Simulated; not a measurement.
# BPdRu3: what a guessed cell relaxes into

Aim: relax a trial structure of BPdRu3 and see where it ends.

Method: DFT PBE, scalar-relativistic, plane waves, PAW.

### 1 The structure to begin with

The structure is cubic, space group Pm-3m (No. 221). Conventional cell: a = 3.702 Å, b = 3.702 Å, c = 3.702 Å, α = 90.00°, β = 90.00°, γ = 90.00°. Around B (site symmetry m-3m) lie 6 Ru at 1.85 Å. Around Ru (site symmetry 4/mmm) lie 2 B at 1.85 Å. Around Pd (site symmetry m-3m) lie 12 Ru at 2.62 Å.

As a file:

```xyz
5
Lattice="3.7021 0.0000 0.0000 0.0000 3.7021 0.0000 0.0000 0.0000 3.7021" Properties=species:S:1:pos:R:3 pbc="T T T"
B     0.0000    0.0000    0.0000
Ru    1.8510    0.0000    0.0000
Ru    0.0000    1.8510    0.0000
Ru    0.0000    0.0000    1.8510
Pd    1.8510    1.8510    1.8510
```

A structure generator made this guess: species swapped into a database cell of MgTlF3 (Pm-3m, No. 221), with B on the Mg sites, Pd on the Tl sites and Ru on the F sites. The dimensions are guesses.

### 2 Probe: one point on a coarse mesh

input.yaml

```yaml
crystal:
  lattice:
    - [3.70206793, 0.0, 0.0]
    - [0.0, 3.70206793, 0.0]
    - [0.0, 0.0, 3.70206793]
  atoms:
    - { symbol: B, position: [0.0, 0.0, 0.0] }
    - { symbol: Ru, position: [0.5, 0.0, 0.0] }
    - { symbol: Ru, position: [0.0, 0.5, 0.0] }
    - { symbol: Ru, position: [0.0, 0.0, 0.5] }
    - { symbol: Pd, position: [0.5, 0.5, 0.5] }
basis:
  ecutwfc: 420
kpoints:
  mp_grid: { grid: [6, 6, 6] }
hamiltonian:
  xc: pbe
scf:
  occupations: { method: gaussian, width: 0.1 }
  lower_state_search: "off"
output:
  forces: true
  stress: true
  eigenvalues: true
```

On the command line:

```bash
> dft run input.yaml --threads 1 --pin off --max-ram 2560MiB --backend cpu --events-out ev --progress --plain --runs-dir out
```

Log, cut to the lines that bear on the results:

```text
[...]
SCF converged after 6 iterations
Free energy (F): -24758.816265 eV
[...]
E sigma→0 (E₀):  -24758.804281 eV
Entropy (-TS):   -0.023967 eV (-4.793 meV/atom)
Fermi energy:    27.275714 eV
[...]
--- Forces (eV/Å), atoms counted from 1 ---
  atom   1  B     -0.00000000    -0.00000000     0.00000000
  atom   2  Ru     0.00000000    -0.00000000     0.00000000
  atom   3  Ru     0.00000000     0.00000000     0.00000000
  atom   4  Ru     0.00000000     0.00000000     0.00000000
  atom   5  Pd     0.00000000    -0.00000000     0.00000000
[...]
--- Stress (GPa, compression-positive) ---
      122.384863      -0.000000       0.000000
        0.000000     122.384863       0.000000
        0.000000       0.000000     122.384863
  P = ⅓ Tr σ = 122.3849 GPa (1223.849 kbar)
--- Band table (eV; the first three rows and the last of 20) ---
[...]
```

Run time: 2.6 s. Hardware: 1 thread of Intel Xeon at 2.70GHz, shared host; peak memory 0.36 GiB.

The probe gives pressure 122.4 GPa, largest force 0.00 eV/Å, gap on this mesh none (metal). A cheap, loose relaxation comes first.

### 3 A loose first relaxation

input.yaml: that of step 2 with these lines changed.

```diff
@@ -24 +24,6 @@
   eigenvalues: true
+relax:
+  adjacent_minimum: "off"
+  f_tol: 0.04
+  max_steps: 70
+  cell: { stress_tol: 0.4 }
```

On the command line:

```bash
> dft run input.yaml --threads 1 --pin off --max-ram 2560MiB --backend cpu --events-out ev --progress --plain --runs-dir out
```

Log:

```text
Warning: RAYON_NUM_THREADS=1 ignored (pool sized by the plan → 1); use --threads N
Engine: dft, x86_64-unknown-linux-gnu
Pseudopotentials: kind: paw
Pseudopotential: B, paw, valence charge 3, recommended cutoff 420 eV (normal), B.paw
Pseudopotential: Ru, paw, valence charge 16, recommended cutoff 420 eV (normal), Ru.paw
Pseudopotential: Pd, paw, valence charge 18, recommended cutoff 420 eV (normal), Pd.paw
Functional definition: PBE
  parameter kappa = 0.804
  parameter beta = 0.06672455060314922
  exchange = pbe_x(kappa = kappa, mu = beta*pi^2/3)
  correlation = pbe_c(beta = beta)
Crystal: 5 atoms, lattice volume = 50.738 Å³
Basis set: ecut = 420 eV, 1021 PW (Γ), exchange–correlation on 50×50×50 points (8 copies of the dense FFT grid, shifted against one another)
Bands: 42, of which v1, the nominal top of the filled ones, is band 35 counted from 1 (34 counted from 0)
Symmetry: 48 space group operations
Space group: Pm-3m (ITA 221), of the structure as read, at distance tolerance 3.7e-5 Å
k-points: 20 of 216
Non-local potential: B, projectors of the file, l = 0: 2, l = 1: 2, l = 2: 1
Non-local potential: Ru, projectors of the file, l = 0: 3, l = 1: 2, l = 2: 2, l = 3: 1
Non-local potential: Pd, projectors of the file, l = 0: 2, l = 1: 2, l = 2: 2, l = 3: 1
PAW form: soft (Blöchl's): semilocal exchange-correlation on the pseudo side does not see the compensation charge
PAW one-centre angular grid: B, 110 points (default); XC on 64 Gauss nodes
PAW one-centre angular grid: Ru, 590 points (default); XC on 64 Gauss nodes
PAW one-centre angular grid: Pd, 590 points (default); XC on 64 Gauss nodes
Initial density: superposition of atomic densities (neutral atoms: chi_scale 0, normalization atom), corrected by the library's trained network
Initial wavefunctions: pseudopotential atomic-orbital guess
Functional: x = pbe(κ = 0.804, μ = 0.2195149727645171), c = pbe(β = 0.06672455060314922)
SCF iter   1: F=—  HF=-24758.832884 eV  |F-HF|=—  |Δ(HF+E_count)|=         —  Δρ=1.06e-2  dr2=3.67e-2  ethr=1.77e-3  ⟨swp⟩=5.5  Hψ=3109  notcnv=0
preconditioner: auto → Kerker (q_TF=auto, 2.872 Å⁻¹)  [metal: Δε(μ)=0.053 eV  Ē_g=8.230 eV  σ=0.100 eV  W_gap=0.29  n_scr=18 (ndim 8)  ℏωp=31.7 eV  f_vac=0.000  D(μ)=4.60/eV (n_scr^D=56)]
SCF iter   2: F=—  HF=-24758.818726 eV  |F-HF|=—  |Δ(HF+E_count)|=   1.42e-2  Δρ=5.06e-3  dr2=9.10e-3  ethr=5.31e-5  ⟨swp⟩=1.3  Hψ=1041  notcnv=0
SCF iter   3: F=—  HF=-24758.816148 eV  |F-HF|=—  |Δ(HF+E_count)|=   2.58e-3  Δρ=8.85e-4  dr2=4.09e-4  ethr=1.32e-5  ⟨swp⟩=2.0  Hψ=1452  notcnv=0
SCF iter   4: F=—  HF=-24758.816144 eV  |F-HF|=—  |Δ(HF+E_count)|=   3.69e-6  Δρ=2.20e-4  dr2=2.59e-5  ethr=5.93e-7  ⟨swp⟩=1.9  Hψ=1059  notcnv=0
SCF iter   5: F=—  HF=-24758.816264 eV  |F-HF|=—  |Δ(HF+E_count)|=   1.20e-4  Δρ=6.18e-5  dr2=1.96e-6  ethr=3.76e-8  ⟨swp⟩=2.0  Hψ=1427  notcnv=0
SCF iter   6: F=-24758.816265 eV  HF=-24758.816265 eV  |F-HF|=6.65e-9  |Δ(HF+E_count)|=   7.71e-8  Δρ=9.79e-6  dr2=2.18e-8  ethr=1.45e-10  ⟨swp⟩=8.1  Hψ=4073  notcnv=0
SCF 1 converged in 6 iterations: F = -24758.816265 eV  dr2 = 2.18e-8
relax step   1: F+E_penalty+E_count = -24758.81626452 eV  Δ(F+E_penalty+E_count) = +0.000e0 eV  max|allowed force component| = 1.820e-29 eV/Å  Δτ_max = 0.0000 Å  P = +122.385 GPa  Ω = 50.738 Å³  (6 SCF iters, dr2 threshold 1.00e-7 eV, accepted)
Crystal: 5 atoms, lattice volume = 58.526 Å³
Basis set: ecut = 420 eV, 1189 PW (Γ), exchange–correlation on 50×50×50 points (8 copies of the dense FFT grid, shifted against one another)
Initial density: handed on by an earlier stage of this run
Initial wavefunctions: those handed on with the density
SCF iter   1: F=—  HF=-24762.991248 eV  |F-HF|=—  |Δ(HF+E_count)|=         —  Δρ=4.06e-2  dr2=2.19e0  ethr=3.10e-3  ⟨swp⟩=5.3  Hψ=3218  notcnv=0
preconditioner: auto → Kerker (q_TF=auto, 2.804 Å⁻¹)  [metal: Δε(μ)=0.025 eV  Ē_g=7.065 eV  σ=0.100 eV  W_gap=0.14  n_scr=26 (ndim 8)  ℏωp=29.5 eV  f_vac=0.000  D(μ)=8.35/eV (n_scr^D=122)]
SCF iter   2: F=—  HF=-24762.727042 eV  |F-HF|=—  |Δ(HF+E_count)|=   2.64e-1  Δρ=2.17e-2  dr2=7.19e-1  ethr=3.10e-3  ⟨swp⟩=1.6  Hψ=1025  notcnv=0  defer=25
SCF iter   3: F=—  HF=-24762.577060 eV  |F-HF|=—  |Δ(HF+E_count)|=   1.50e-1  Δρ=3.68e-3  dr2=2.16e-2  ethr=1.04e-3  ⟨swp⟩=2.1  Hψ=1301  notcnv=0  defer=29
SCF iter   4: F=—  HF=-24762.572252 eV  |F-HF|=—  |Δ(HF+E_count)|=   4.81e-3  Δρ=9.92e-4  dr2=4.20e-4  ethr=3.13e-5  ⟨swp⟩=1.8  Hψ=1071  notcnv=0  defer=28
SCF iter   5: F=—  HF=-24762.572092 eV  |F-HF|=—  |Δ(HF+E_count)|=   1.60e-4  Δρ=2.55e-4  dr2=6.25e-5  ethr=6.09e-7  ⟨swp⟩=2.0  Hψ=1180  notcnv=0  defer=28
SCF iter   6: F=—  HF=-24762.572086 eV  |F-HF|=—  |Δ(HF+E_count)|=   5.79e-6  Δρ=8.94e-5  dr2=6.12e-6  ethr=9.05e-8  ⟨swp⟩=2.0  Hψ=1106  notcnv=0  defer=28
SCF iter   7: F=-24762.572085 eV  HF=-24762.572085 eV  |F-HF|=1.44e-8  |Δ(HF+E_count)|=   6.82e-7  Δρ=1.60e-5  dr2=8.20e-8  ethr=7.25e-10  ⟨swp⟩=8.8  Hψ=3746  notcnv=0
SCF 2 converged in 7 iterations: F = -24762.572085 eV  dr2 = 8.20e-8
relax step   2: F+E_penalty+E_count = -24762.57208506 eV  Δ(F+E_penalty+E_count) = -3.756e0 eV  max|allowed force component| = 5.732e-29 eV/Å  Δτ_max = 0.0000 Å  P = +41.637 GPa  Ω = 58.526 Å³  energy of the carried Pulay correction = -7.764e-3 eV  (7 SCF iters, dr2 threshold 5.00e-7 eV, accepted)
Crystal: 5 atoms, lattice volume = 63.543 Å³
Basis set: ecut = 420 eV, 1237 PW (Γ), exchange–correlation on 50×50×50 points (8 copies of the dense FFT grid, shifted against one another)
iter 1 solved again at ethr=1.08e-3 eV; its pass at ethr=3.10e-3 eV (dr2=7.44e-1 eV) is discarded
SCF iter   1: F=—  HF=-24763.505616 eV  |F-HF|=—  |Δ(HF+E_count)|=         —  Δρ=2.31e-2  dr2=7.46e-1  ethr=1.08e-3  ⟨swp⟩=1.0  Hψ=3795  notcnv=0
preconditioner: auto → Kerker (q_TF=auto, 2.766 Å⁻¹)  [metal: Δε(μ)=0.082 eV  Ē_g=6.370 eV  σ=0.100 eV  W_gap=0.41  n_scr=26 (ndim 8)  ℏωp=28.3 eV  f_vac=0.000  D(μ)=8.46/eV (n_scr^D=122)]
SCF iter   2: F=—  HF=-24763.419928 eV  |F-HF|=—  |Δ(HF+E_count)|=   8.57e-2  Δρ=1.19e-2  dr2=2.33e-1  ethr=1.08e-3  ⟨swp⟩=2.0  Hψ=940  notcnv=0
SCF iter   3: F=—  HF=-24763.374729 eV  |F-HF|=—  |Δ(HF+E_count)|=   4.52e-2  Δρ=2.22e-3  dr2=8.70e-3  ethr=3.38e-4  ⟨swp⟩=1.8  Hψ=1153  notcnv=0  defer=13
SCF iter   4: F=—  HF=-24763.373009 eV  |F-HF|=—  |Δ(HF+E_count)|=   1.72e-3  Δρ=5.43e-4  dr2=1.61e-4  ethr=1.26e-5  ⟨swp⟩=1.7  Hψ=1066  notcnv=0  defer=13
SCF iter   5: F=—  HF=-24763.372585 eV  |F-HF|=—  |Δ(HF+E_count)|=   4.24e-4  Δρ=1.30e-4  dr2=1.80e-5  ethr=2.33e-7  ⟨swp⟩=2.0  Hψ=1305  notcnv=0  defer=13
SCF iter   6: F=-24763.372583 eV  HF=-24763.372584 eV  |F-HF|=2.67e-7  |Δ(HF+E_count)|=   1.87e-6  Δρ=2.22e-5  dr2=4.20e-7  ethr=7.25e-10  ⟨swp⟩=7.8  Hψ=3831  notcnv=0
SCF 3 converged in 6 iterations: F = -24763.372583 eV  dr2 = 4.20e-7
relax step   3: F+E_penalty+E_count = -24763.37258326 eV  Δ(F+E_penalty+E_count) = -8.005e-1 eV  max|allowed force component| = 1.033e-29 eV/Å  Δτ_max = 0.0000 Å  P = +11.785 GPa  Ω = 63.543 Å³  energy of the carried Pulay correction = -1.221e-2 eV  (6 SCF iters, dr2 threshold 5.00e-7 eV, accepted)
[... 11 lines left out ...]
relax step   4: F+E_penalty+E_count = -24763.46364237 eV  Δ(F+E_penalty+E_count) = -9.106e-2 eV  max|allowed force component| = 1.146e-28 eV/Å  Δτ_max = 0.0000 Å  P = +1.874 GPa  Ω = 65.767 Å³  energy of the carried Pulay correction = -1.406e-2 eV  (6 SCF iters, dr2 threshold 5.00e-7 eV, accepted)
[... 11 lines left out ...]
relax step   5: F+E_penalty+E_count = -24763.46596294 eV  Δ(F+E_penalty+E_count) = -2.321e-3 eV  max|allowed force component| = 1.018e-29 eV/Å  Δτ_max = 0.0000 Å  P = -0.028 GPa  Ω = 66.239 Å³  energy of the carried Pulay correction = -1.444e-2 eV  (6 SCF iters, dr2 threshold 5.00e-7 eV, accepted)
[... 11 lines left out ...]
relax step   6: F+E_penalty+E_count = -24763.51862351 eV  Δ(F+E_penalty+E_count) = -5.266e-2 eV  max|allowed force component| = 4.858e-30 eV/Å  Δτ_max = 0.0000 Å  P = +1.559 GPa  Ω = 66.239 Å³  stress off target by 1.56e0 GPa  SCF on the basis re-selected at this cell (its energy is not comparable with the rows above)  (6 SCF iters)
[... 12 lines left out ...]
relax step   7: F+E_penalty+E_count = -24763.52044719 eV  Δ(F+E_penalty+E_count) = -1.824e-3 eV  max|allowed force component| = 5.082e-30 eV/Å  Δτ_max = 0.0000 Å  P = +0.159 GPa  Ω = 66.630 Å³  energy of the carried Pulay correction = -2.610e-4 eV  (6 SCF iters, dr2 threshold 5.00e-7 eV, accepted)
iter 1 solved again at ethr=4.87e-8 eV; its pass at ethr=3.10e-3 eV (dr2=3.36e-5 eV) is discarded
SCF iter   1: F=—  HF=-24763.520727 eV  |F-HF|=—  |Δ(HF+E_count)|=         —  Δρ=2.16e-5  dr2=5.56e-8  ethr=4.87e-8  ⟨swp⟩=3.2  Hψ=5195  notcnv=0
preconditioner: auto → Kerker (q_TF=auto, 2.744 Å⁻¹)  [metal: Δε(μ)=0.055 eV  Ē_g=5.975 eV  σ=0.100 eV  W_gap=0.30  n_scr=26 (ndim 8)  ℏωp=27.7 eV  f_vac=0.000  D(μ)=8.25/eV (n_scr^D=122)]
SCF iter   2: F=—  HF=-24763.520759 eV  |F-HF|=—  |Δ(HF+E_count)|=   3.26e-5  Δρ=1.16e-5  dr2=1.52e-8  ethr=8.05e-11  ⟨swp⟩=2.1  Hψ=1536  notcnv=0
iter 3 did not close the SCF: its close was put off for the readings that it lacked (scf_convergence_deferred on its scf_iter line)
SCF iter   3: F=-24763.520759 eV  HF=-24763.520759 eV  |F-HF|=2.18e-11  |Δ(HF+E_count)|=   9.67e-9  Δρ=1.05e-6  dr2=2.77e-10  ethr=2.20e-11  ⟨swp⟩=2.8  Hψ=1591  notcnv=0
iter 4 did not close the SCF: its close was put off for the readings that it lacked (scf_convergence_deferred on its scf_iter line)
SCF iter   4: F=-24763.520759 eV  HF=-24763.520759 eV  |F-HF|=2.18e-11  |Δ(HF+E_count)|=  7.64e-11  Δρ=2.59e-7  dr2=4.10e-11  ethr=1.00e-12  ⟨swp⟩=1.0  Hψ=840  notcnv=0
iter 5 did not close the SCF: its close was put off for the readings that it lacked (scf_convergence_deferred on its scf_iter line)
SCF iter   5: F=-24763.520759 eV  HF=-24763.520759 eV  |F-HF|=1.82e-11  |Δ(HF+E_count)|=  3.64e-12  Δρ=6.94e-8  dr2=6.33e-12  ethr=1.00e-12  ⟨swp⟩=1.0  Hψ=840  notcnv=0
iter 6 did not close the SCF: its close was put off for the readings that it lacked (scf_convergence_deferred on its scf_iter line)
SCF iter   6: F=-24763.520759 eV  HF=-24763.520759 eV  |F-HF|=3.64e-12  |Δ(HF+E_count)|=  1.09e-11  Δρ=2.00e-8  dr2=4.37e-13  ethr=1.00e-12  ⟨swp⟩=1.0  Hψ=840  notcnv=0
SCF iter   7: F=-24763.520759 eV  HF=-24763.520759 eV  |F-HF|=3.64e-12  |Δ(HF+E_count)|=  3.64e-12  Δρ=5.27e-9  dr2=1.19e-14  ethr=1.00e-12  ⟨swp⟩=1.0  Hψ=1760  notcnv=0
SCF 8 converged in 7 iterations: F = -24763.520759 eV  dr2 = 1.19e-14
relax step   8: F+E_penalty+E_count = -24763.52075919 eV  Δ(F+E_penalty+E_count) = -3.120e-4 eV  max|allowed force component| = 6.548e-30 eV/Å  Δτ_max = 0.0000 Å  P = +0.149 GPa  Ω = 66.630 Å³  stress off target by 1.49e-1 GPa  SCF on the basis re-selected at this cell (its energy is not comparable with the rows above)  (7 SCF iters)
basis re-selected at this cell: Δ(F+E_penalty+E_count) = -3.120e-4 eV, ΔP = -0.010 GPa vs the last step (what re-selecting the basis moved, of the pressure what is left beyond the Pulay correction that the steps carried, after the strain that the cell walked since its last selection, with what the two solves' SCF thresholds leave and, on support functions, any second-order correction that the steps lacked; it is no measure of the basis error at this ecutwfc). This SCF's stress stands 1.49e-1 GPa from its target on what of the cell is left free (relax.cell.stress_tol is 4.00e-1 GPa) and its largest allowed force component is 6.55e-30 eV/Å (relax.f_tol is 4.00e-2 eV/Å): within both
SCF converged after 7 iterations
Free energy (F): -24763.520759 eV
Harris-Foulkes:  -24763.520759 eV  (|F-HF|=3.64e-12)
Internal energy: -24763.479500 eV  (E = F + TS)
E sigma→0 (E₀):  -24763.500130 eV
Entropy (-TS):   -0.041259 eV (-8.252 meV/atom)
Fermi energy:    19.434676 eV
--- Per-component energies (eV) ---
  E_band       = -456.753832
  E_kinetic    = 2102.138445
  E_local      = -6176.387193  (includes V_loc(G=0)·N_el)
  E_nonlocal   = 1260.991821
  E_hartree    = 2159.316631
  E_xc         = -770.887444
  E_vxc        = -965.230209  (∫ρ·V_xc dr)
  E_paw        = -14211.208944  (= ΣΔE_a)
  E_vpaw       = -996.899622  (= ΣTr[D̂ρ^β])
  E_aug_tail   = -0.000332  (compensation charges beyond the density's cutoff)
  E_ewald      = -9127.442485
  E_smearing   = -0.041259  (= −TS)
  E_closure    = 0.000000  (closes the sum)
  Σ components = -24763.520759   (vs F -24763.520759, Δ=0.00e0)
--- Forces (eV/Å), atoms counted from 1 ---
  atom   1  B     -0.00000000     0.00000000     0.00000000
  atom   2  Ru     0.00000000     0.00000000     0.00000000
  atom   3  Ru     0.00000000     0.00000000    -0.00000000
  atom   4  Ru    -0.00000000     0.00000000    -0.00000000
  atom   5  Pd    -0.00000000     0.00000000    -0.00000000
  max |Σ_I F_I| component: 1.46e-29 eV/Å
--- Stress (GPa, compression-positive) ---
        0.149278      -0.000000      -0.000000
       -0.000000       0.149278       0.000000
       -0.000000       0.000000       0.149278
  P = ⅓ Tr σ = 0.1493 GPa (1.493 kbar)
--- Band table (eV; the first three rows and the last of 20) ---
  k-point 0: bands = ["-65.2035", "-53.3624", "-53.2818", "-53.2818", "-30.9057", "-30.9057", "-30.9057", "-23.6172", "-23.6172", "-23.6172", "-23.2025", "-23.2025", "-23.2025", "-23.1532", "-23.1532", "-23.1532", "8.7221", "13.1671", "14.3690", "14.3690", "14.3966", "14.3966", "14.3966", "16.7202", "16.7202", "16.7202", "18.3386", "18.3386", "18.7844", "18.7844", "18.7844", "19.2598", "19.2598", "19.9569", "19.9569", "19.9569", "20.5194", "20.6942", "20.6942", "20.6942", "25.5626", "25.5626"]
  k-point 1: bands = ["-65.2035", "-53.3577", "-53.2866", "-53.2818", "-30.9057", "-30.9055", "-30.9055", "-23.6063", "-23.6063", "-23.5963", "-23.2070", "-23.2070", "-23.2037", "-23.1765", "-23.1605", "-23.1605", "8.9662", "13.4252", "14.5262", "14.5318", "14.5411", "14.5411", "14.5646", "16.5331", "16.8191", "16.8191", "16.8867", "18.0369", "18.0369", "18.4158", "18.4205", "19.1600", "19.6625", "19.6868", "19.6868", "19.9455", "20.2723", "20.6948", "21.3456", "21.3456", "25.4319", "26.0800"]
  k-point 2: bands = ["-65.2035", "-53.3455", "-53.2990", "-53.2817", "-30.9057", "-30.9052", "-30.9052", "-23.5825", "-23.5825", "-23.5454", "-23.2324", "-23.2214", "-23.2214", "-23.2061", "-23.1717", "-23.1717", "9.5839", "14.0185", "14.8741", "14.8940", "14.9481", "14.9481", "15.0251", "15.1645", "16.0519", "16.9354", "16.9354", "17.1093", "17.1093", "17.8657", "18.6546", "18.7489", "18.8988", "18.9995", "18.9995", "19.6859", "19.9256", "20.6962", "22.3052", "22.3052", "26.0318", "27.1565"]
  k-point 19: bands = ["-65.2034", "-53.3087", "-53.3087", "-53.3087", "-30.9077", "-30.9077", "-30.9077", "-23.8767", "-23.3898", "-23.3898", "-23.3898", "-23.3224", "-23.3224", "-23.0772", "-23.0772", "-23.0772", "12.4048", "12.4048", "12.4048", "13.8324", "14.4654", "15.5235", "15.5235", "15.5235", "16.5251", "16.5251", "17.1528", "17.1528", "17.1528", "19.1972", "19.1972", "19.1972", "19.9081", "19.9081", "19.9670", "19.9670", "19.9670", "20.4012", "20.4012", "20.4012", "25.0349", "25.0349"]
--- Relaxed structure (6 steps of the walk, 6 accepted, 2 SCFs on fresh bases) ---
  F+E_penalty+E_count = -24763.52075919 eV   max|allowed force component| = 6.548e-30 eV/Å   (the final SCF, on the basis selected at the relaxed cell)
  cell:  # Å, volume = 66.6298 Å³
    - [4.054054163011827, 1.552781017662209e-33, -2.600005424922768e-33]
    - [1.203706215242025e-35, 4.054054163011827, 2.5679065925163143e-34]
    - [-1.0592614694129797e-33, 2.5679065925163143e-34, 4.054054163011827]
  atoms:
    - { symbol: B, position: [7.474931543205505e-36, -1.4089585508153808e-36, -1.0838142698118835e-37] }
    - { symbol: Ru, position: [0.5, 1.0296235565245262e-36, 2.709535676034728e-38] }
    - { symbol: Ru, position: [9.381767275465452e-37, 0.5, 2.7095356766238054e-38] }
    - { symbol: Ru, position: [2.0998901491277992e-37, 4.877164214934111e-37, 0.5] }
    - { symbol: Pd, position: [0.5, 0.5, 0.5] }
```

Wall time 29 s (1 thread of Intel Xeon at 2.70GHz, shared host); peak memory 0.4 GiB.

The steps of the relaxation:

| step | energy from step 1 (eV/cell) | largest force component (eV/Å) | pressure (GPa) | volume (Å³) |
| --- | --- | --- | --- | --- |
| 1 | 0.0000 | 0.0000 | 122.38 | 50.74 |
| 2 | -3.7558 | 0.0000 | 41.64 | 58.53 |
| 3 | -4.5563 | 0.0000 | 11.78 | 63.54 |
| 4 | -4.6474 | 0.0000 | 1.87 | 65.77 |
| 5 | -4.6497 | 0.0000 | -0.03 | 66.24 |
| 6 | -4.7024 | 0.0000 | 1.56 | 66.24 |
| 7 | -4.7042 | 0.0000 | 0.16 | 66.63 |
| 8 | -4.7045 | 0.0000 | 0.15 | 66.63 |

Step 1 is the start. Steps 6, 8 each repeat the geometry before them on a plane-wave basis chosen anew, so the energy can jump there without any move.

|  | before | after | change |
| --- | --- | --- | --- |
| a (Å) | 3.702 | 4.054 | +9.5 % |
| b (Å) | 3.702 | 4.054 | +9.5 % |
| c (Å) | 3.702 | 4.054 | +9.5 % |
| volume (Å³/atom) | 10.15 | 13.33 | +31.3 % |
| shortest distance (Å) | 1.851 | 2.027 | +9.5 % |
| space group (0.01 Å) | Pm-3m | Pm-3m | same |

Forces and stress were held to the start's 48 operations: a distortion of lower symmetry was not tested.

[end of part 1 of 2]
